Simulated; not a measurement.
# B13C2: exchanged sites

This session takes B13C2 and sets out to find the cost of antisite disorder.

Computed with an electronic-structure code (DFT PBE, scalar-relativistic, plane waves, PAW, unless a step's input says otherwise).

1 further run of the same task is left out (it didn't finish).

### Step 1. Starting point

Symmetry: R-3m, No. 166, trigonal system. The conventional cell has a = 5.657 Å, b = 5.657 Å, c = 12.119 Å, α = 90.00°, β = 90.00°, γ = 120.00°. B (site symmetry -3m) is surrounded by 2 C at 1.44 Å. B (site symmetry m) has 1 C at 1.61 Å and 5 B at 1.79 to 1.82 Å as nearest neighbours. B (site symmetry m) is surrounded by 6 B at 1.77 to 1.82 Å. C (site symmetry 3m) is surrounded by 4 B at 1.44 to 1.61 Å.

Structure file:

```
CELL_PARAMETERS angstrom
2.82839 1.63297 4.03952
-2.82839 1.63297 4.03952
0.00000 -3.26594 4.03952
ATOMIC_POSITIONS crystal
B 0.50000 0.50000 0.50000
B 0.80356 0.31833 0.80356
B 0.80356 0.80356 0.31833
B 0.31833 0.80356 0.80356
B 0.68167 0.19644 0.19644
B 0.19644 0.68167 0.19644
B 0.19644 0.19644 0.68167
B 0.00779 0.32384 0.00779
B 0.00779 0.00779 0.32384
B 0.32384 0.00779 0.00779
B 0.67616 0.99221 0.99221
B 0.99221 0.67616 0.99221
B 0.99221 0.99221 0.67616
C 0.61913 0.61913 0.61913
C 0.38087 0.38087 0.38087
```

It goes back to an entry of the Materials Project.

This cell was relaxed beforehand with the same method: volume 7.46 Å³/atom, gap on the mesh none (metal).

Its energy, with the smearing taken to zero, is -2529.8386 eV for the 15-atom cell on a 9×9×9 mesh; differences below count from it.

### Step 2. Cell: 2 B and 2 C atoms exchanged at random in the cell repeated 2 times

In a supercell of the relaxed crystal with 30 atoms, 2 B and as many C trade places (8 % of the B sites); all atoms are shaken by 0.02 Å.

The cell holds 26 B, 4 C: a = 5.657 Å, b = 5.657 Å, c = 8.714 Å, α = 71.06°, β = 71.06°, γ = 60.00°.

### Step 3. Relaxation without symmetry, coarse mesh

A cheap relaxation: coarse mesh, no symmetry, loose thresholds.

input.yaml reads:

```yaml
crystal:
  lattice:
    - [-5.6567731044, 0.0, 0.0]
    - [-2.8283865522, 4.8989092119, 0.0]
    - [-2.8283865522, 1.6329697373, -8.0790395103]
  atoms:
    - { symbol: B, position: [0.7518083506, 0.7508850194, 0.7509740918] }
    - { symbol: B, position: [0.2479471872, 0.2550621164, 0.2493019405] }
    - { symbol: B, position: [0.655318485, 0.6559716314, 0.5364708706] }
    - { symbol: B, position: [0.1649001602, 0.1466237832, 0.0349564994] }
    - { symbol: B, position: [0.659330011, 0.143148748, 0.5371883192] }
    - { symbol: B, position: [0.1564939542, 0.647068983, 0.0343900208] }
    - { symbol: B, position: [0.1423645739, 0.660597491, 0.5364265642] }
    - { symbol: C, position: [0.648186127, 0.1524465844, 0.0341770304] }
    - { symbol: B, position: [0.3559653406, 0.8396902773, 0.9627488575] }
    - { symbol: B, position: [0.8539990542, 0.3387816622, 0.4653538647] }
    - { symbol: B, position: [0.8480605549, 0.8304321013, 0.9596888511] }
    - { symbol: B, position: [0.3425110045, 0.3461299526, 0.4590108035] }
    - { symbol: B, position: [0.8373592961, 0.3604452331, 0.9579427839] }
    - { symbol: B, position: [0.3388970445, 0.8578734128, 0.4618734948] }
    - { symbol: B, position: [0.6574946131, 0.667126247, 0.3286170039] }
    - { symbol: C, position: [0.1596960843, 0.1610305974, 0.8301785762] }
    - { symbol: B, position: [0.6597465576, 0.3406926614, 0.3324178099] }
    - { symbol: B, position: [0.1643037025, 0.8352162833, 0.8309876554] }
    - { symbol: B, position: [0.350154311, 0.6573755102, 0.329922542] }
    - { symbol: B, position: [0.8426414197, 0.1698622867, 0.8300779076] }
    - { symbol: B, position: [0.154392587, 0.8389519029, 0.1650615241] }
    - { symbol: B, position: [0.6518178507, 0.3371167882, 0.6710086467] }
    - { symbol: B, position: [0.8402550264, 0.8370703243, 0.1697255671] }
    - { symbol: B, position: [0.3382807161, 0.3362503475, 0.6681915472] }
    - { symbol: B, position: [0.8362264471, 0.1497620791, 0.1750421755] }
    - { symbol: B, position: [0.3424922707, 0.6523912672, 0.6717740908] }
    - { symbol: B, position: [0.8062544057, 0.814962586, 0.5702144541] }
    - { symbol: B, position: [0.3091094763, 0.3057414112, 0.0738121779] }
    - { symbol: C, position: [0.687508943, 0.69270776, 0.924067588] }
    - { symbol: C, position: [0.1887726295, 0.19401596, 0.4274459456] }
  symmetry: { detect: false }
basis:
  ecutwfc: 420
kpoints:
  mp_grid: { grid: [3, 3, 2], shift: [0.0, 0.0, 0.5] }
hamiltonian:
  xc: pbe
scf:
  occupations: { method: gaussian, width: 0.1 }
  lower_state_search: "off"
output:
  forces: true
  stress: true
  eigenvalues: true
relax:
  adjacent_minimum: "off"
  f_tol: 0.04
  max_steps: 50
  cell: { stress_tol: 0.3 }
```

On the command line:

```console
$ dft run input.yaml --threads 4 --pin off --max-ram 9216MiB --backend cpu --events-out ev --progress --plain --runs-dir out
```

The program printed (excerpt; [...] marks lines left out):

```text
Warning: RAYON_NUM_THREADS=4 ignored (pool sized by the plan → 4); use --threads N
[...]
Pseudopotentials: kind: paw
Pseudopotential: B, paw, valence charge 3, recommended cutoff 420 eV (normal), B.paw
Pseudopotential: C, paw, valence charge 4, recommended cutoff 420 eV (normal), C.paw
Functional definition: PBE
[...]
Crystal: 30 atoms, lattice volume = 223.886 Å³
Basis set: ecut = 420 eV, 4413 PW (Γ), exchange–correlation on 80×80×120 points (8 copies of the dense FFT grid, shifted against one another)
Bands: 77, of which v1, the nominal top of the filled ones, is band 47 counted from 1 (46 counted from 0)
Symmetry: 1 space group operations
k-points: 9 of 18 (time reversal used)
[...]
relax step   9: F+E_penalty+E_count = -5056.50570618 eV  Δ(F+E_penalty+E_count) = -6.855e-4 eV  max|allowed force component| = 7.807e-2 eV/Å  Δτ_max = 0.0082 Å  P = +0.071 GPa  Ω = 219.545 Å³  energy of the carried Pulay correction = +1.094e-2 eV  (5 SCF iters, dr2 threshold 2.74e-7 eV, accepted)
relax step  10: F+E_penalty+E_count = -5056.50583997 eV  Δ(F+E_penalty+E_count) = -1.338e-4 eV  max|allowed force component| = 1.671e-2 eV/Å  Δτ_max = 0.0016 Å  P = -0.002 GPa  Ω = 219.601 Å³  energy of the carried Pulay correction = +1.080e-2 eV  (4 SCF iters, dr2 threshold 3.81e-7 eV, accepted)
[...]
SCF iter   1: F=—  HF=-5056.497120 eV  |F-HF|=—  |Δ(HF+E_count)|=         —  Δρ=9.08e-5  dr2=2.08e-6  ethr=1.76e-7  ⟨swp⟩=3.6  Hψ=5154  notcnv=0
```

### Step 4. The log goes on: 2 B and 2 C atoms exchanged at random in the cell repeated 2 times

Output, continued:

```text
preconditioner: auto → Resta (q_TF=auto, 2.369 Å⁻¹)  ε∞=4.6  [insulator: Δε(μ)=0.585 eV  Ē_g=12.784 eV  σ=0.100 eV  W_gap=1.00  n_scr=50 (ndim 8)  ℏωp=24.3 eV  f_vac=0.000  D(μ)=0.00/eV (n_scr^D=0)  ε∞_Penn≈4.6]
SCF iter   2: F=—  HF=-5056.497252 eV  |F-HF|=—  |Δ(HF+E_count)|=   1.32e-4  Δρ=4.81e-5  dr2=5.49e-7  ethr=2.21e-9  ⟨swp⟩=2.6  Hψ=1114  notcnv=0
SCF iter   3: F=—  HF=-5056.497255 eV  |F-HF|=—  |Δ(HF+E_count)|=   2.82e-6  Δρ=2.85e-6  dr2=1.26e-8  ethr=5.84e-10  ⟨swp⟩=2.0  Hψ=1116  notcnv=0
SCF iter   4: F=-5056.497255 eV  HF=-5056.497255 eV  |F-HF|=2.65e-10  |Δ(HF+E_count)|=   4.86e-9  Δρ=5.60e-7  dr2=4.68e-10  ethr=1.15e-11  ⟨swp⟩=9.3  Hψ=2611  notcnv=0
SCF 11 converged in 4 iterations: F = -5056.497255 eV  dr2 = 4.68e-10
relax step  11: F+E_penalty+E_count = -5056.49725487 eV  Δ(F+E_penalty+E_count) = +8.585e-3 eV  max|allowed force component| = 1.695e-2 eV/Å  Δτ_max = 0.0000 Å  P = -0.051 GPa  Ω = 219.601 Å³  stress off target by 1.10e-1 GPa  SCF on the basis re-selected at this cell (its energy is not comparable with the rows above)  (4 SCF iters)
basis re-selected at this cell: Δ(F+E_penalty+E_count) = +8.585e-3 eV, ΔP = -0.049 GPa vs the last step (what re-selecting the basis moved, of the pressure what is left beyond the Pulay correction that the steps carried, after the strain that the cell walked since its last selection, with what the two solves' SCF thresholds leave and, on support functions, any second-order correction that the steps lacked; it is no measure of the basis error at this ecutwfc). This SCF's stress stands 1.10e-1 GPa from its target on what of the cell is left free (relax.cell.stress_tol is 3.00e-1 GPa) and its largest allowed force component is 1.69e-2 eV/Å (relax.f_tol is 4.00e-2 eV/Å): within both
SCF converged after 4 iterations
Free energy (F): -5056.497255 eV
Harris-Foulkes:  -5056.497255 eV  (|F-HF|=2.65e-10)
Internal energy: -5056.497252 eV  (E = F + TS)
E sigma→0 (E₀):  -5056.497253 eV
Entropy (-TS):   -0.000003 eV (-0.000 meV/atom)
Fermi energy:    8.641590 eV
--- Per-component energies (eV) ---
  E_band       = 207.837106
  E_kinetic    = 1649.778644
  E_local      = -1221.391212  (includes V_loc(G=0)·N_el)
  E_nonlocal   = 407.034867
  E_hartree    = 353.242469
  E_xc         = -1033.964531
  E_vxc        = -1237.876163  (∫ρ·V_xc dr)
  E_paw        = -2440.769688  (= ΣΔE_a)
  E_vpaw       = -96.193992  (= ΣTr[D̂ρ^β])
  E_aug_tail   = -0.000042  (compensation charges beyond the density's cutoff)
  E_ewald      = -2770.427759
  E_smearing   = -0.000003  (= −TS)
  E_closure    = -0.000000  (closes the sum)
  Σ components = -5056.497255   (vs F -5056.497255, Δ=0.00e0)
--- Forces (eV/Å), atoms counted from 1 ---
  atom   1  B     -0.01315884     0.00032628    -0.00022290
  atom   2  B      0.00403706     0.00501755    -0.00375636
  atom   3  B      0.00281175     0.00019976     0.01006742
  atom   4  B     -0.00467706    -0.00143360     0.00587026
  atom   5  B      0.00495432    -0.00053615     0.00017684
  atom   6  B      0.00201976     0.00040941    -0.00298729
  atom   7  B      0.00479357    -0.00143809    -0.00877546
  atom   8  C     -0.00657955     0.01694954     0.00187852
  atom   9  B     -0.00222353    -0.00357438    -0.00613138
  atom  10  B     -0.00290990    -0.00098087     0.00442339
  atom  11  B     -0.00400483    -0.00793974     0.00225896
  atom  12  B      0.00441225    -0.00377236    -0.00393680
  atom  13  B      0.00190816    -0.00119517    -0.00144066
  atom  14  B     -0.00247829     0.00355427     0.00191395
  atom  15  B      0.00729059    -0.00249284     0.00344617
  atom  16  C     -0.00053607     0.00760294     0.00395886
  atom  17  B      0.00102425     0.00163032     0.00523735
  atom  18  B     -0.00007276    -0.00389143    -0.00275404
  atom  19  B      0.00078151     0.00198855    -0.00341614
  atom  20  B      0.00520771    -0.00070599     0.00113919
  atom  21  B      0.00422039     0.00063443     0.00018013
  atom  22  B      0.00035693     0.00003705    -0.00238403
  atom  23  B      0.00025198    -0.00575062    -0.00373628
  atom  24  B     -0.00382754     0.00003109    -0.00258529
  atom  25  B      0.00124155    -0.00091541    -0.00368748
  atom  26  B     -0.00144565    -0.00121636    -0.00472770
  atom  27  B     -0.00141929     0.00269634    -0.00447103
  atom  28  B      0.00431455    -0.00325272     0.01376615
  atom  29  C      0.00089597    -0.00366820     0.00285095
  atom  30  C     -0.00718645     0.00168354    -0.00215022
  max |Σ_I F_I| component: 5.07e-6 eV/Å
--- Stress (GPa, compression-positive) ---
       -0.053157      -0.001516       0.040201
       -0.001517      -0.033091      -0.036644
        0.040200      -0.036647      -0.065812
  P = ⅓ Tr σ = -0.0507 GPa (-0.507 kbar)
--- Band table (eV; the first three rows and the last of 9) ---
  k-point 0: bands = ["-8.1625", "-6.9661", "-5.1234", "-4.3055", "-3.7543", "-3.1524", "-2.6708", "-2.5599", "-2.4347", "-2.3518", "-1.9343", "-0.7758", "-0.3989", "-0.3204", "-0.0815", "0.1756", "0.6417", "1.0223", "1.2457", "1.7247", "1.8335", "1.9362", "2.8119", "3.2399", "3.3852", "3.5728", "3.9156", "4.4147", "4.6585", "4.8419", "5.0807", "5.2464", "5.3637", "5.6378", "5.8514", "6.1727", "6.2026", "6.3908", "6.5358", "6.6801", "6.9551", "7.0514", "7.2685", "7.4441", "7.5392", "7.9246", "8.3526", "9.6271", "11.7525", "12.0922", "12.3099", "12.6021", "12.7717", "12.9685", "13.2173", "13.4002", "13.5886", "13.7604", "13.9850", "14.1327", "14.4325", "15.0157", "15.4411", "15.5588", "15.6442", "15.9822", "16.1825", "16.3295", "16.5029", "16.6778", "16.9420", "17.2594", "17.3273", "17.5315", "17.6102", "17.7375", "17.8374"]
  k-point 1: bands = ["-8.0133", "-6.5724", "-5.2330", "-4.9592", "-4.5271", "-3.8670", "-3.1125", "-2.7360", "-2.3260", "-1.9579", "-1.1363", "-0.5040", "-0.1881", "0.0473", "0.4316", "0.7446", "1.1122", "1.4753", "1.6931", "2.0209", "2.1657", "2.3359", "2.8490", "3.2850", "3.5697", "3.7141", "3.9335", "4.1899", "4.2397", "4.4558", "4.5531", "4.9593", "5.1275", "5.2545", "5.4414", "5.7124", "5.9271", "6.1095", "6.3572", "6.4402", "6.5945", "6.8642", "7.0528", "7.1074", "7.4458", "7.6642", "8.1501", "9.2320", "11.1609", "11.5235", "12.0190", "12.2644", "12.8584", "12.9552", "13.0245", "13.3619", "13.9448", "14.1937", "14.4276", "14.7956", "15.0998", "15.2143", "15.4240", "15.8268", "16.0455", "16.1720", "16.2302", "16.4997", "16.6655", "16.7862", "16.9794", "17.1122", "17.3956", "17.5796", "17.6919", "17.9359", "18.1962"]
  k-point 2: bands = ["-7.9995", "-6.6331", "-5.1918", "-4.9603", "-4.5757", "-3.5979", "-2.9990", "-2.7834", "-2.5130", "-2.2731", "-1.1281", "-0.3945", "-0.2382", "0.1763", "0.4995", "0.9256", "1.1257", "1.4522", "1.6191", "1.7969", "2.1815", "2.4647", "2.7796", "3.1132", "3.3548", "3.5967", "3.9703", "4.1541", "4.4143", "4.7022", "4.8357", "5.0373", "5.2839", "5.3842", "5.6194", "5.7808", "5.8733", "6.0730", "6.1442", "6.3189", "6.5292", "6.6845", "6.7877", "7.1351", "7.4932", "7.7804", "7.9951", "9.1648", "11.2753", "11.6081", "12.0975", "12.2746", "12.4865", "12.7642", "13.2653", "13.4572", "13.7642", "13.8415", "14.1606", "14.6038", "15.1760", "15.3970", "15.5146", "15.7556", "15.9939", "16.2998", "16.5873", "16.8183", "16.9905", "17.0811", "17.3052", "17.4763", "17.7273", "17.8203", "17.9513", "18.1165", "18.2364"]
  k-point 8: bands = ["-7.8931", "-6.3058", "-5.5560", "-5.2240", "-4.6841", "-4.1576", "-3.2499", "-2.5953", "-2.0398", "-1.9582", "-1.1492", "-0.6606", "-0.2558", "0.2720", "0.9540", "1.0720", "1.2177", "1.3538", "2.0349", "2.3556", "2.5070", "2.7886", "2.9025", "3.2484", "3.4072", "3.7677", "3.9857", "4.3088", "4.3904", "4.6092", "4.6914", "4.7699", "4.9075", "5.0530", "5.1211", "5.2982", "5.5761", "5.7567", "6.0175", "6.1824", "6.2833", "6.4741", "6.8479", "7.1141", "7.4138", "7.7625", "8.1550", "8.9373", "11.1334", "11.5292", "11.5819", "12.1579", "12.2908", "12.8091", "12.9446", "13.3546", "13.7481", "14.0787", "14.5048", "15.0702", "15.3212", "15.5565", "15.9115", "16.0872", "16.2388", "16.4645", "16.7727", "16.8341", "17.0888", "17.3164", "17.4051", "17.6544", "17.7139", "17.8188", "18.0266", "18.0865", "18.2887"]
--- Relaxed structure (10 steps of the walk, 10 accepted, 1 SCFs on fresh bases) ---
  F+E_penalty+E_count = -5056.49725487 eV   max|allowed force component| = 1.695e-2 eV/Å   (the final SCF, on the basis selected at the relaxed cell)
  cell:  # Å, volume = 219.6006 Å³
    - [-5.635070077077793, -0.005266727639792919, -0.03748437869540773]
    - [-2.8129739186079803, 4.882539683960255, -0.060563824493802904]
    - [-2.8695500945113546, 1.6947278305926639, -8.010905229783509]
  atoms:
    - { symbol: B, position: [0.770569824463177, 0.7752886780773152, 0.6962519188853685] }
    - { symbol: B, position: [0.2523582821326143, 0.2444105978524304, 0.2591176739213743] }
    - { symbol: B, position: [0.6457043805887077, 0.6522125294770366, 0.5454814737201227] }
    - { symbol: B, position: [0.161841882069466, 0.15302282870198958, 0.03819087498274853] }
    - { symbol: B, position: [0.6401826375236718, 0.1479517263386343, 0.5575306009616553] }
    - { symbol: B, position: [0.1600076896995825, 0.6476520464754412, 0.03951265181491441] }
    - { symbol: B, position: [0.14347548109497976, 0.6452048799809902, 0.559176459553039] }
    - { symbol: C, position: [0.6747355365848201, 0.14736138476106356, 0.02985041400125946] }
    - { symbol: B, position: [0.3623720216897671, 0.8415468743230661, 0.9573129346624767] }
    - { symbol: B, position: [0.8415840772217221, 0.34097279502175765, 0.4705073055549186] }
    - { symbol: B, position: [0.8486535559839063, 0.8398799976873839, 0.9540318600758605] }
    - { symbol: B, position: [0.3266345086470889, 0.33480041623993806, 0.4788685033620981] }
    - { symbol: B, position: [0.8475504022560927, 0.3624531415572231, 0.9541238155226653] }
    - { symbol: B, position: [0.33140595175582693, 0.851841957789089, 0.47184739198572356] }
    - { symbol: B, position: [0.6540303296440789, 0.6693465640768269, 0.3332395455077977] }
    - { symbol: C, position: [0.15972134471488636, 0.15756632287211597, 0.838776378328107] }
    - { symbol: B, position: [0.6554178260408782, 0.3261034133500511, 0.3387988137547289] }
    - { symbol: B, position: [0.16806437855193201, 0.8448208928998397, 0.8316415209032243] }
    - { symbol: B, position: [0.3142035777141552, 0.6672478991045314, 0.34232259454027125] }
    - { symbol: B, position: [0.850332230069655, 0.16345281087935554, 0.8296860336988524] }
    - { symbol: B, position: [0.15390990370062094, 0.8347063207760916, 0.16928389694027982] }
    - { symbol: B, position: [0.6545230237031123, 0.33350289824607515, 0.6801358463751555] }
    - { symbol: B, position: [0.8348382756503469, 0.833053674197263, 0.164738590314852] }
    - { symbol: B, position: [0.3225748456888041, 0.3233221316845046, 0.688253756248529] }
    - { symbol: B, position: [0.8349960280037237, 0.15779391982719834, 0.1663693469859069] }
    - { symbol: B, position: [0.3316858346144794, 0.6581777421191535, 0.6805636524852996] }
    - { symbol: B, position: [0.831139356404001, 0.8340682233823862, 0.5019148073391216] }
    - { symbol: B, position: [0.3405869952014589, 0.29395119600525754, 0.06701990478116432] }
    - { symbol: C, position: [0.7033915168109753, 0.7044671075078457, 0.8936274564330999] }
    - { symbol: C, position: [0.17579648637546863, 0.18925003728814516, 0.44087318075938414] }
```

Wall time 57 s (4 threads of Arm Neoverse V2, shared host); peak memory 0.67 GiB.

Step by step:

```tsv
step	energy from step 1 (eV/cell)	largest force component (eV/Å)	pressure (GPa)	volume (Å³)
1	0.0000	5.2977	3.88	223.89
2	-1.5314	3.1089	0.54	224.44
3	-2.6378	1.4531	-0.22	222.28
4	-3.0662	0.9592	-0.86	220.72
5	-3.1066	0.9837	0.11	219.36
6	-3.1664	0.1527	0.00	219.69
7	-3.1756	0.0834	-0.11	219.77
8	-3.1777	0.0662	-0.02	219.61
9	-3.1784	0.0781	0.07	219.55
10	-3.1786	0.0167	0.00	219.60
11	-3.1700	0.0169	-0.05	219.60
```

Step 1 is the start. Step 11 repeats the geometry before on a plane-wave basis chosen anew for that cell, so the energy can jump there without any move; the table keeps such jumps.

| input's cell | before | after | change |
| --- | --- | --- | --- |
| a (Å) | 5.657 | 5.635 | -0.4 % |
| b (Å) | 5.657 | 5.635 | -0.4 % |
| c (Å) | 8.714 | 8.676 | -0.4 % |
| α (°) | 71.06 | 69.86 | -1.20° |
| β (°) | 71.06 | 70.33 | -0.74° |
| γ (°) | 60.00 | 60.10 | +0.10° |
| volume (Å³/atom) | 7.46 | 7.32 | -1.9 % |

Largest move: B27, 0.55 Å, apart from the change of the cell.

(Continued in part 2 of 4.)
